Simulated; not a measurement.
# Y2SiSe: from a guess to a relaxed structure, part 3 of 3

Aim: relax a trial structure of Y2SiSe and see where it ends.

DFT PBE, scalar-relativistic, plane waves, PAW. The steps go on from the part before.

**4. Relaxation on the finer mesh**

The end of the coarse run is made exact in the group found at a tolerance of 0.06 Å and reduced to its primitive cell.

Contents of input.yaml:

```yaml
crystal:
  lattice:
    - [4.1368899293, 0.0, 0.0]
    - [-2.0684449646, 3.5826517714, 0.0]
    - [0.0, 0.0, 6.7257432303]
  atoms:
    - { symbol: "Y", position: [0.3333333333, 0.6666666667, 0.2700360317] }
    - { symbol: "Y", position: [0.6666666667, 0.3333333333, 0.7299639683] }
    - { symbol: Si, position: [0.0, 0.0, 0.5] }
    - { symbol: Se, position: [0.0, 0.0, 0.0] }
basis:
  ecutwfc: 420
kpoints:
  mp_grid: { grid: [12, 12, 8] }
hamiltonian:
  xc: pbe
scf:
  occupations: { method: gaussian, width: 0.1 }
output:
  forces: true
  stress: true
  eigenvalues: true
relax:
  adjacent_minimum: "off"
  f_tol: 0.01
  max_steps: 80
  cell: { stress_tol: 0.05 }
```

On the command line:

```sh
> dft run input.yaml --threads 1 --pin off --max-ram 2560MiB --backend cpu --events-out ev --progress --plain --runs-dir out
```

Output:

```text
Warning: RAYON_NUM_THREADS=1 ignored (pool sized by the plan → 1); use --threads N
Engine: dft, x86_64-unknown-linux-gnu
Pseudopotentials: kind: paw
Pseudopotential: Y, paw, valence charge 11, recommended cutoff 420 eV (normal), Y.paw
Pseudopotential: Si, paw, valence charge 4, recommended cutoff 420 eV (normal), Si.paw
Pseudopotential: Se, paw, valence charge 16, recommended cutoff 420 eV (normal), Se.paw
Functional definition: PBE
  parameter kappa = 0.804
  parameter beta = 0.06672455060314922
  exchange = pbe_x(kappa = kappa, mu = beta*pi^2/3)
  correlation = pbe_c(beta = beta)
Crystal: 4 atoms, lattice volume = 99.682 Å³
Basis set: ecut = 420 eV, 1943 PW (Γ), exchange–correlation on 60×60×90 points (8 copies of the dense FFT grid, shifted against one another)
Bands: 26, of which v1, the nominal top of the filled ones, is band 21 counted from 1 (20 counted from 0)
Symmetry: 12 space group operations
Space group: P-3m1 (ITA 164), of the structure as read, at distance tolerance 4.6e-5 Å
k-points: 131 of 1152
Non-local potential: Y, projectors of the file, l = 0: 3, l = 1: 2, l = 2: 2, l = 3: 1
Non-local potential: Si, projectors of the file, l = 0: 2, l = 1: 2, l = 2: 2
Non-local potential: Se, projectors of the file, l = 0: 2, l = 1: 2, l = 2: 3, l = 3: 1
PAW form: soft (Blöchl's): semilocal exchange-correlation on the pseudo side does not see the compensation charge
PAW one-centre angular grid: Y, 590 points (default); XC on 64 Gauss nodes
PAW one-centre angular grid: Si, 110 points (default); XC on 64 Gauss nodes
PAW one-centre angular grid: Se, 590 points (default); XC on 64 Gauss nodes
Initial density: superposition of atomic densities (neutral atoms: chi_scale 0, normalization atom), corrected by the library's trained network
Initial wavefunctions: pseudopotential atomic-orbital guess
Functional: x = pbe(κ = 0.804, μ = 0.2195149727645171), c = pbe(β = 0.06672455060314922)
SCF iter   1: F=—  HF=-13806.912273 eV  |F-HF|=—  |Δ(HF+E_count)|=         —  Δρ=2.71e-3  dr2=7.57e-3  ethr=1.77e-3  ⟨swp⟩=5.9  Hψ=14293  notcnv=0
preconditioner: auto → Kerker (q_TF=auto, 2.362 Å⁻¹)  [metal: Δε(μ)=0.014 eV  Ē_g=6.622 eV  σ=0.100 eV  W_gap=0.08  n_scr=22 (ndim 8)  ℏωp=14.9 eV  f_vac=0.000  D(μ)=1.39/eV (n_scr^D=2)]
SCF iter   2: F=—  HF=-13806.909937 eV  |F-HF|=—  |Δ(HF+E_count)|=   2.34e-3  Δρ=1.48e-3  dr2=2.36e-3  ethr=1.80e-5  ⟨swp⟩=1.7  Hψ=5241  notcnv=0
SCF iter   3: F=—  HF=-13806.909929 eV  |F-HF|=—  |Δ(HF+E_count)|=   7.48e-6  Δρ=2.49e-4  dr2=1.02e-4  ethr=5.61e-6  ⟨swp⟩=2.0  Hψ=4322  notcnv=0  defer=3
SCF iter   4: F=—  HF=-13806.909922 eV  |F-HF|=—  |Δ(HF+E_count)|=   7.36e-6  Δρ=8.91e-5  dr2=1.52e-5  ethr=2.42e-7  ⟨swp⟩=2.0  Hψ=6097  notcnv=0  defer=3
SCF iter   5: F=—  HF=-13806.909894 eV  |F-HF|=—  |Δ(HF+E_count)|=   2.81e-5  Δρ=3.91e-5  dr2=2.61e-6  ethr=3.63e-8  ⟨swp⟩=2.0  Hψ=6044  notcnv=0  defer=3
SCF iter   6: F=—  HF=-13806.909894 eV  |F-HF|=—  |Δ(HF+E_count)|=   1.01e-7  Δρ=1.50e-5  dr2=6.75e-7  ethr=6.22e-9  ⟨swp⟩=2.0  Hψ=5845  notcnv=0  defer=3
SCF iter   7: F=-13806.909893 eV  HF=-13806.909894 eV  |F-HF|=6.70e-8  |Δ(HF+E_count)|=   5.60e-8  Δρ=4.22e-6  dr2=9.61e-8  ethr=2.38e-10  ⟨swp⟩=4.2  Hψ=13981  notcnv=0
the search or the solves at the SCF's close seem to have found levels that the self-consistency loop had missed (the run counts 1). By its estimate they hold under 1e-12 electrons; where the run keeps them, the occupations were computed again with them
SCF 1 converged in 7 iterations: F = -13806.909893 eV  dr2 = 9.61e-8
relax step   1: F+E_penalty+E_count = -13806.90989346 eV  Δ(F+E_penalty+E_count) = +0.000e0 eV  max|allowed force component| = 2.095e-2 eV/Å  Δτ_max = 0.0000 Å  P = -0.108 GPa  Ω = 99.682 Å³  (7 SCF iters, dr2 threshold 1.00e-7 eV, accepted)
Crystal: 4 atoms, lattice volume = 99.293 Å³
Initial density: handed on by an earlier stage of this run
Initial wavefunctions: those handed on with the density
iter 1 solved again at ethr=2.18e-6 eV; its pass at ethr=3.10e-3 eV (dr2=9.15e-4 eV) is discarded
SCF iter   1: F=—  HF=-13806.911114 eV  |F-HF|=—  |Δ(HF+E_count)|=         —  Δρ=7.95e-4  dr2=7.63e-4  ethr=2.18e-6  ⟨swp⟩=2.1  Hψ=18315  notcnv=0
preconditioner: auto → Kerker (q_TF=auto, 2.364 Å⁻¹)  [metal: Δε(μ)=0.026 eV  Ē_g=6.649 eV  σ=0.100 eV  W_gap=0.14  n_scr=22 (ndim 8)  ℏωp=14.9 eV  f_vac=0.000  D(μ)=1.28/eV (n_scr^D=2)]
SCF iter   2: F=—  HF=-13806.911017 eV  |F-HF|=—  |Δ(HF+E_count)|=   9.74e-5  Δρ=4.73e-4  dr2=3.14e-4  ethr=1.82e-6  ⟨swp⟩=1.0  Hψ=3406  notcnv=0
SCF iter   3: F=—  HF=-13806.910947 eV  |F-HF|=—  |Δ(HF+E_count)|=   6.98e-5  Δρ=7.97e-5  dr2=1.97e-5  ethr=7.48e-7  ⟨swp⟩=2.0  Hψ=4325  notcnv=0
SCF iter   4: F=—  HF=-13806.910924 eV  |F-HF|=—  |Δ(HF+E_count)|=   2.36e-5  Δρ=4.50e-5  dr2=4.40e-6  ethr=4.70e-8  ⟨swp⟩=2.0  Hψ=6159  notcnv=0
SCF iter   5: F=—  HF=-13806.910923 eV  |F-HF|=—  |Δ(HF+E_count)|=   1.13e-6  Δρ=2.00e-5  dr2=5.37e-7  ethr=1.05e-8  ⟨swp⟩=2.0  Hψ=6161  notcnv=0
SCF iter   6: F=-13806.910923 eV  HF=-13806.910923 eV  |F-HF|=3.69e-8  |Δ(HF+E_count)|=   1.86e-9  Δρ=4.34e-6  dr2=6.16e-8  ethr=3.57e-10  ⟨swp⟩=5.0  Hψ=13026  notcnv=0
SCF 2 converged in 6 iterations: F = -13806.910923 eV  dr2 = 6.16e-8
relax step   2: F+E_penalty+E_count = -13806.91092255 eV  Δ(F+E_penalty+E_count) = -1.029e-3 eV  max|allowed force component| = 4.440e-2 eV/Å  Δτ_max = 0.0079 Å  P = +0.147 GPa  Ω = 99.293 Å³  energy of the carried Pulay correction = +1.852e-5 eV  (6 SCF iters, dr2 threshold 1.50e-7 eV, accepted)
Crystal: 4 atoms, lattice volume = 99.254 Å³
iter 1 solved again at ethr=3.16e-6 eV; its pass at ethr=3.10e-3 eV (dr2=1.33e-3 eV) is discarded
SCF iter   1: F=—  HF=-13806.912385 eV  |F-HF|=—  |Δ(HF+E_count)|=         —  Δρ=8.81e-4  dr2=1.19e-3  ethr=3.16e-6  ⟨swp⟩=2.1  Hψ=18371  notcnv=0
preconditioner: auto → Kerker (q_TF=auto, 2.364 Å⁻¹)  [metal: Δε(μ)=0.046 eV  Ē_g=6.648 eV  σ=0.100 eV  W_gap=0.25  n_scr=22 (ndim 8)  ℏωp=14.9 eV  f_vac=0.000  D(μ)=1.18/eV (n_scr^D=2)]
SCF iter   2: F=—  HF=-13806.912201 eV  |F-HF|=—  |Δ(HF+E_count)|=   1.84e-4  Δρ=4.78e-4  dr2=3.29e-4  ethr=2.84e-6  ⟨swp⟩=1.8  Hψ=3641  notcnv=0
SCF iter   3: F=—  HF=-13806.912143 eV  |F-HF|=—  |Δ(HF+E_count)|=   5.81e-5  Δρ=1.21e-4  dr2=3.23e-5  ethr=7.84e-7  ⟨swp⟩=2.1  Hψ=6138  notcnv=0
SCF iter   4: F=—  HF=-13806.912117 eV  |F-HF|=—  |Δ(HF+E_count)|=   2.56e-5  Δρ=5.36e-5  dr2=5.16e-6  ethr=7.69e-8  ⟨swp⟩=2.0  Hψ=6082  notcnv=0
SCF iter   5: F=—  HF=-13806.912118 eV  |F-HF|=—  |Δ(HF+E_count)|=   7.52e-7  Δρ=2.32e-5  dr2=7.71e-7  ethr=1.23e-8  ⟨swp⟩=2.0  Hψ=4158  notcnv=0
SCF iter   6: F=-13806.912118 eV  HF=-13806.912118 eV  |F-HF|=4.71e-9  |Δ(HF+E_count)|=   9.81e-8  Δρ=4.48e-6  dr2=3.02e-8  ethr=7.21e-10  ⟨swp⟩=5.1  Hψ=13825  notcnv=0
SCF 3 converged in 6 iterations: F = -13806.912118 eV  dr2 = 3.02e-8
relax step   3: F+E_penalty+E_count = -13806.91211782 eV  Δ(F+E_penalty+E_count) = -1.195e-3 eV  max|allowed force component| = 8.173e-3 eV/Å  Δτ_max = 0.0039 Å  P = +0.315 GPa  Ω = 99.254 Å³  energy of the carried Pulay correction = +2.038e-5 eV  (6 SCF iters, dr2 threshold 3.03e-7 eV, accepted)
Crystal: 4 atoms, lattice volume = 99.845 Å³
Basis set: ecut = 420 eV, 1967 PW (Γ), exchange–correlation on 60×60×90 points (8 copies of the dense FFT grid, shifted against one another)
iter 1 solved again at ethr=3.29e-5 eV; its pass at ethr=3.10e-3 eV (dr2=1.38e-2 eV) is discarded
SCF iter   1: F=—  HF=-13806.916148 eV  |F-HF|=—  |Δ(HF+E_count)|=         —  Δρ=2.92e-3  dr2=1.37e-2  ethr=3.29e-5  ⟨swp⟩=1.2  Hψ=19453  notcnv=0
preconditioner: auto → Kerker (q_TF=auto, 2.362 Å⁻¹)  [metal: Δε(μ)=0.012 eV  Ē_g=6.615 eV  σ=0.100 eV  W_gap=0.07  n_scr=22 (ndim 8)  ℏωp=14.9 eV  f_vac=0.000  D(μ)=1.22/eV (n_scr^D=2)]
SCF iter   2: F=—  HF=-13806.913942 eV  |F-HF|=—  |Δ(HF+E_count)|=   2.21e-3  Δρ=1.62e-3  dr2=4.57e-3  ethr=3.25e-5  ⟨swp⟩=1.5  Hψ=3524  notcnv=0
SCF iter   3: F=—  HF=-13806.913114 eV  |F-HF|=—  |Δ(HF+E_count)|=   8.28e-4  Δρ=3.75e-4  dr2=4.98e-4  ethr=1.09e-5  ⟨swp⟩=2.0  Hψ=6095  notcnv=0
SCF iter   4: F=—  HF=-13806.912973 eV  |F-HF|=—  |Δ(HF+E_count)|=   1.42e-4  Δρ=2.40e-4  dr2=1.69e-4  ethr=1.19e-6  ⟨swp⟩=2.0  Hψ=5992  notcnv=0
SCF iter   5: F=—  HF=-13806.912955 eV  |F-HF|=—  |Δ(HF+E_count)|=   1.73e-5  Δρ=7.25e-5  dr2=1.80e-5  ethr=4.02e-7  ⟨swp⟩=2.0  Hψ=3819  notcnv=0
SCF iter   6: F=—  HF=-13806.912952 eV  |F-HF|=—  |Δ(HF+E_count)|=   3.59e-6  Δρ=2.16e-5  dr2=1.38e-6  ethr=4.29e-8  ⟨swp⟩=2.1  Hψ=6153  notcnv=0
SCF iter   7: F=-13806.912951 eV  HF=-13806.912951 eV  |F-HF|=5.24e-8  |Δ(HF+E_count)|=   3.10e-7  Δρ=7.66e-6  dr2=1.71e-7  ethr=9.52e-10  ⟨swp⟩=6.2  Hψ=15879  notcnv=0
SCF 4 converged in 7 iterations: F = -13806.912951 eV  dr2 = 1.71e-7
relax step   4: F+E_penalty+E_count = -13806.91295134 eV  Δ(F+E_penalty+E_count) = -8.335e-4 eV  max|allowed force component| = 1.602e-2 eV/Å  Δτ_max = 0.0060 Å  P = +0.244 GPa  Ω = 99.845 Å³  energy of the carried Pulay correction = -7.730e-6 eV  (7 SCF iters, dr2 threshold 4.00e-7 eV, accepted)
Crystal: 4 atoms, lattice volume = 100.190 Å³
Basis set: ecut = 420 eV, 1955 PW (Γ), exchange–correlation on 60×60×90 points (8 copies of the dense FFT grid, shifted against one another)
iter 1 solved again at ethr=2.18e-6 eV; its pass at ethr=3.10e-3 eV (dr2=9.15e-4 eV) is discarded
SCF iter   1: F=—  HF=-13806.914054 eV  |F-HF|=—  |Δ(HF+E_count)|=         —  Δρ=8.33e-4  dr2=9.18e-4  ethr=2.18e-6  ⟨swp⟩=2.0  Hψ=19423  notcnv=0
preconditioner: auto → Kerker (q_TF=auto, 2.360 Å⁻¹)  [metal: Δε(μ)=0.019 eV  Ē_g=6.582 eV  σ=0.100 eV  W_gap=0.11  n_scr=22 (ndim 8)  ℏωp=14.8 eV  f_vac=0.000  D(μ)=1.11/eV (n_scr^D=2)]
SCF iter   2: F=—  HF=-13806.913943 eV  |F-HF|=—  |Δ(HF+E_count)|=   1.11e-4  Δρ=4.90e-4  dr2=3.21e-4  ethr=2.18e-6  ⟨swp⟩=1.3  Hψ=3449  notcnv=0
SCF iter   3: F=—  HF=-13806.913907 eV  |F-HF|=—  |Δ(HF+E_count)|=   3.61e-5  Δρ=9.04e-5  dr2=1.74e-5  ethr=7.63e-7  ⟨swp⟩=2.0  Hψ=4433  notcnv=0
SCF iter   4: F=—  HF=-13806.913905 eV  |F-HF|=—  |Δ(HF+E_count)|=   2.17e-6  Δρ=4.76e-5  dr2=4.88e-6  ethr=4.15e-8  ⟨swp⟩=2.0  Hψ=5996  notcnv=0
SCF iter   5: F=—  HF=-13806.913905 eV  |F-HF|=—  |Δ(HF+E_count)|=   1.07e-7  Δρ=2.30e-5  dr2=9.76e-7  ethr=1.16e-8  ⟨swp⟩=2.0  Hψ=5948  notcnv=0
SCF iter   6: F=-13806.913905 eV  HF=-13806.913905 eV  |F-HF|=3.43e-8  |Δ(HF+E_count)|=   1.29e-7  Δρ=4.39e-6  dr2=6.14e-8  ethr=7.33e-10  ⟨swp⟩=5.1  Hψ=14192  notcnv=0
SCF 5 converged in 6 iterations: F = -13806.913905 eV  dr2 = 6.14e-8
relax step   5: F+E_penalty+E_count = -13806.91390489 eV  Δ(F+E_penalty+E_count) = -9.536e-4 eV  max|allowed force component| = 5.075e-3 eV/Å  Δτ_max = 0.0010 Å  P = -0.076 GPa  Ω = 100.190 Å³  energy of the carried Pulay correction = -2.404e-5 eV  (6 SCF iters, dr2 threshold 3.08e-7 eV, accepted)
Crystal: 4 atoms, lattice volume = 100.057 Å³
iter 1 solved again at ethr=2.52e-7 eV; its pass at ethr=3.10e-3 eV (dr2=1.06e-4 eV) is discarded
SCF iter   1: F=—  HF=-13806.913986 eV  |F-HF|=—  |Δ(HF+E_count)|=         —  Δρ=1.99e-4  dr2=1.03e-4  ethr=2.52e-7  ⟨swp⟩=2.0  Hψ=18251  notcnv=0
preconditioner: auto → Kerker (q_TF=auto, 2.361 Å⁻¹)  [metal: Δε(μ)=0.023 eV  Ē_g=6.589 eV  σ=0.100 eV  W_gap=0.13  n_scr=22 (ndim 8)  ℏωp=14.8 eV  f_vac=0.000  D(μ)=1.10/eV (n_scr^D=2)]
SCF iter   2: F=—  HF=-13806.913970 eV  |F-HF|=—  |Δ(HF+E_count)|=   1.66e-5  Δρ=1.03e-4  dr2=3.81e-5  ethr=2.46e-7  ⟨swp⟩=2.0  Hψ=3833  notcnv=0
SCF iter   3: F=—  HF=-13806.913957 eV  |F-HF|=—  |Δ(HF+E_count)|=   1.29e-5  Δρ=3.63e-5  dr2=8.05e-6  ethr=9.08e-8  ⟨swp⟩=2.0  Hψ=6019  notcnv=0
SCF iter   4: F=—  HF=-13806.913954 eV  |F-HF|=—  |Δ(HF+E_count)|=   2.34e-6  Δρ=2.37e-5  dr2=2.29e-6  ethr=1.92e-8  ⟨swp⟩=2.0  Hψ=6097  notcnv=0
SCF iter   5: F=—  HF=-13806.913954 eV  |F-HF|=—  |Δ(HF+E_count)|=   5.27e-7  Δρ=8.39e-6  dr2=1.50e-7  ethr=5.44e-9  ⟨swp⟩=2.2  Hψ=4500  notcnv=0
SCF iter   6: F=-13806.913954 eV  HF=-13806.913954 eV  |F-HF|=1.00e-8  |Δ(HF+E_count)|=   5.43e-8  Δρ=1.93e-6  dr2=7.09e-9  ethr=5.27e-11  ⟨swp⟩=3.0  Hψ=15575  notcnv=0
SCF 6 converged in 6 iterations: F = -13806.913954 eV  dr2 = 7.09e-9
relax step   6: F+E_penalty+E_count = -13806.91395381 eV  Δ(F+E_penalty+E_count) = -4.892e-5 eV  max|allowed force component| = 6.848e-4 eV/Å  Δτ_max = 0.0001 Å  P = -0.002 GPa  Ω = 100.057 Å³  energy of the carried Pulay correction = -1.775e-5 eV  (6 SCF iters, dr2 threshold 2.21e-8 eV, accepted)
Basis set: ecut = 420 eV, 1955 PW (Γ), exchange–correlation on 60×60×96 points (8 copies of the dense FFT grid, shifted against one another)
Initial wavefunctions: pseudopotential atomic-orbital guess (no wavefunctions were taken with the density)
iter 1 solved again at ethr=2.74e-8 eV; its pass at ethr=3.10e-3 eV (dr2=1.15e-5 eV) is discarded
SCF iter   1: F=—  HF=-13806.913585 eV  |F-HF|=—  |Δ(HF+E_count)|=         —  Δρ=2.33e-4  dr2=1.20e-6  ethr=2.74e-8  ⟨swp⟩=3.5  Hψ=24594  notcnv=0
preconditioner: auto → Kerker (q_TF=auto, 2.361 Å⁻¹)  [metal: Δε(μ)=0.023 eV  Ē_g=6.592 eV  σ=0.100 eV  W_gap=0.13  n_scr=22 (ndim 8)  ℏωp=14.8 eV  f_vac=0.000  D(μ)=1.10/eV (n_scr^D=2)]
SCF iter   2: F=—  HF=-13806.913886 eV  |F-HF|=—  |Δ(HF+E_count)|=   3.01e-4  Δρ=1.18e-4  dr2=3.02e-7  ethr=2.85e-9  ⟨swp⟩=1.4  Hψ=3462  notcnv=0
SCF iter   3: F=—  HF=-13806.913997 eV  |F-HF|=—  |Δ(HF+E_count)|=   1.11e-4  Δρ=2.08e-6  dr2=1.26e-9  ethr=7.20e-10  ⟨swp⟩=1.9  Hψ=3598  notcnv=0
SCF iter   4: F=—  HF=-13806.913997 eV  |F-HF|=—  |Δ(HF+E_count)|=   3.01e-8  Δρ=4.05e-7  dr2=5.18e-10  ethr=3.00e-12  ⟨swp⟩=2.0  Hψ=6139  notcnv=0
SCF iter   5: F=—  HF=-13806.913997 eV  |F-HF|=—  |Δ(HF+E_count)|=  4.18e-11  Δρ=2.19e-7  dr2=2.43e-10  ethr=1.23e-12  ⟨swp⟩=2.0  Hψ=5764  notcnv=0
SCF iter   6: F=-13806.913997 eV  HF=-13806.913997 eV  |F-HF|=2.36e-11  |Δ(HF+E_count)|=  3.82e-11  Δρ=7.24e-8  dr2=2.42e-11  ethr=1.00e-12  ⟨swp⟩=2.4  Hψ=12546  notcnv=0
SCF 7 converged in 6 iterations: F = -13806.913997 eV  dr2 = 2.42e-11
relax step   7: F+E_penalty+E_count = -13806.91399702 eV  Δ(F+E_penalty+E_count) = -4.321e-5 eV  max|allowed force component| = 6.770e-4 eV/Å  Δτ_max = 0.0000 Å  P = -0.001 GPa  Ω = 100.057 Å³  stress off target by 3.86e-3 GPa  SCF on the basis re-selected at this cell (its energy is not comparable with the rows above)  (6 SCF iters)
basis re-selected at this cell: Δ(F+E_penalty+E_count) = -4.321e-5 eV, ΔP = +0.000 GPa vs the last step (what re-selecting the basis moved, of the pressure what is left beyond the Pulay correction that the steps carried, after the strain that the cell walked since its last selection, with what the two solves' SCF thresholds leave and, on support functions, any second-order correction that the steps lacked; it is no measure of the basis error at this ecutwfc). The dense FFT grid was sized anew with the basis: this SCF ran on 30×30×48 points, the steps before it on 30×30×45, so part of this shift can come from that change (see relax.cell in the input reference). This SCF's stress stands 3.86e-3 GPa from its target on what of the cell is left free (relax.cell.stress_tol is 5.00e-2 GPa) and its largest allowed force component is 6.77e-4 eV/Å (relax.f_tol is 1.00e-2 eV/Å): within both
SCF converged after 6 iterations
Free energy (F): -13806.913997 eV
Harris-Foulkes:  -13806.913997 eV  (|F-HF|=2.36e-11)
Internal energy: -13806.908485 eV  (E = F + TS)
E sigma→0 (E₀):  -13806.911241 eV
Entropy (-TS):   -0.005512 eV (-1.378 meV/atom)
Fermi energy:    9.859412 eV
--- Per-component energies (eV) ---
  E_band       = -582.721873
  E_kinetic    = 770.555043
  E_local      = -4004.296914  (includes V_loc(G=0)·N_el)
  E_nonlocal   = -469.986543
  E_hartree    = 1778.157393
  E_xc         = -508.197975
  E_vxc        = -545.940517  (∫ρ·V_xc dr)
  E_paw        = -8074.504194  (= ΣΔE_a)
  E_vpaw       = 110.632790  (= ΣTr[D̂ρ^β])
  E_aug_tail   = -0.000610  (compensation charges beyond the density's cutoff)
  E_ewald      = -3298.634684
  E_smearing   = -0.005512  (= −TS)
  E_closure    = 0.000000  (closes the sum)
  Σ components = -13806.913997   (vs F -13806.913997, Δ=0.00e0)
--- Forces (eV/Å), atoms counted from 1 ---
  atom   1  Y     -0.00000000    -0.00000000     0.00067702
  atom   2  Y      0.00000000     0.00000000    -0.00067702
  atom   3  Si    -0.00000000    -0.00000000     0.00000000
  atom   4  Se     0.00000000    -0.00000000     0.00000000
  max |Σ_I F_I| component: 1.85e-17 eV/Å
--- Stress (GPa, compression-positive) ---
       -0.000058      -0.000000      -0.000000
        0.000000      -0.000058      -0.000000
       -0.000000      -0.000000      -0.003865
  P = ⅓ Tr σ = -0.0013 GPa (-0.013 kbar)
--- Band table (eV; the first three rows and the last of 131) ---
  k-point 0: bands = ["-38.2830", "-38.2830", "-38.2817", "-38.2651", "-38.2651", "-32.8376", "-32.8256", "-12.9665", "-12.8123", "-12.8123", "-12.7935", "-12.7935", "-12.7741", "-3.8427", "2.4961", "4.6132", "7.0290", "7.0290", "9.4946", "9.4946", "10.0371", "10.5158", "10.9676", "10.9676", "11.4012", "11.4012"]
  k-point 1: bands = ["-38.2830", "-38.2830", "-38.2817", "-38.2651", "-38.2651", "-32.8373", "-32.8259", "-12.9600", "-12.8120", "-12.8120", "-12.7938", "-12.7938", "-12.7811", "-3.8376", "2.4012", "4.8120", "7.0263", "7.0263", "9.4288", "9.4288", "9.5114", "10.8237", "11.1024", "11.1024", "11.4774", "11.4774"]
  k-point 2: bands = ["-38.2830", "-38.2830", "-38.2817", "-38.2651", "-38.2651", "-32.8365", "-32.8266", "-12.9418", "-12.8112", "-12.8112", "-12.8004", "-12.7946", "-12.7946", "-3.8251", "2.2105", "5.3115", "7.0201", "7.0201", "8.6905", "9.2972", "9.2972", "11.1341", "11.4372", "11.4372", "11.6865", "11.6865"]
  k-point 130: bands = ["-38.2831", "-38.2831", "-38.2816", "-38.2649", "-38.2649", "-32.8219", "-32.8219", "-12.9319", "-12.9192", "-12.9192", "-12.9108", "-12.8049", "-12.8049", "-3.4323", "3.2530", "5.3943", "5.3943", "6.3132", "7.9295", "7.9295", "8.6952", "11.4994", "11.4994", "12.4046", "12.4046", "13.3090"]
--- Relaxed structure (6 steps of the walk, 6 accepted, 1 SCFs on fresh bases) ---
  F+E_penalty+E_count = -13806.91399702 eV   max|allowed force component| = 6.770e-4 eV/Å   (the final SCF, on the basis selected at the relaxed cell)
  cell:  # Å, volume = 100.0572 Å³
    - [4.09103695608467, -2.8547525491794818e-11, -2.2911150908115786e-34]
    - [-2.045518478017612, 3.5429419318045605, 1.6026786581888512e-33]
    - [-3.7248880377481587e-34, 2.793666028311119e-33, 6.903207499302727]
  atoms:
    - { symbol: Y, position: [0.33333333333333337, 0.6666666666666669, 0.27015695644732185] }
    - { symbol: Y, position: [0.6666666666666667, 0.3333333333333333, 0.7298430435526783] }
    - { symbol: Si, position: [-4.7128649271280883e-35, -1.3887252628592e-34, 0.5] }
    - { symbol: Se, position: [-2.1728985252430313e-35, -4.927734803697967e-35, 0.0] }
```

Run time: 2.1 min. Hardware: 1 thread of Intel Xeon Platinum 8375C at 2.90GHz (Ice Lake), shared host; peak memory 0.61 GiB.

The steps of the relaxation:

```
step  energy from step 1 (eV/cell)  largest force component (eV/Å)  pressure (GPa)  volume (Å³)
   1                        0.0000                          0.0209           -0.11        99.68
   2                       -0.0010                          0.0444            0.15        99.29
   3                       -0.0022                          0.0082            0.31        99.25
   4                       -0.0031                          0.0160            0.24        99.85
   5                       -0.0040                          0.0051           -0.08       100.19
   6                       -0.0041                          0.0007            0.00       100.06
   7                       -0.0041                          0.0007            0.00       100.06
```

Step 1 is the start. Step 7 repeats the geometry before it on a plane-wave basis chosen anew for that cell, so its energy need not be comparable with the rows above.

|  | before | after | change |
| --- | --- | --- | --- |
| a (Å) | 4.137 | 4.091 | -1.1 % |
| b (Å) | 4.137 | 4.091 | -1.1 % |
| c (Å) | 6.726 | 6.903 | +2.6 % |
| volume (Å³/atom) | 24.92 | 25.01 | +0.4 % |
| shortest distance (Å) | 2.845 | 2.845 | 0.0 % |
| space group (0.01 Å) | P-3m1 | P-3m1 | same |

The run keeps the 12 symmetry operations of the start, so it could not have lowered the symmetry.

**5. Outcome**

What follows sums up all 3 parts. Changes of volume or cell count from the first structure of part 1.

| quantity | value |
| --- | --- |
| symmetry at the end (tolerance 0.05 Å) | space group P-3m1 (No. 164) |
| conventional cell | a = 4.091 Å, b = 4.091 Å, c = 6.903 Å, α = 90.00°, β = 90.00°, γ = 120.00° |
| volume | 25.01 Å³/atom |
| energy over the elements | -1.17 eV/atom |
| gap on the mesh | none (metal) |

In words: The space group P-3m1 (No. 164) is kept, and the volume per atom grows by 22.5 % from the first guess. A negative formation energy is needed for stability but isn't enough; other structures and compounds were not set against it here. No finished test with a distortion of lower symmetry is shown, so the end may be a saddle point.
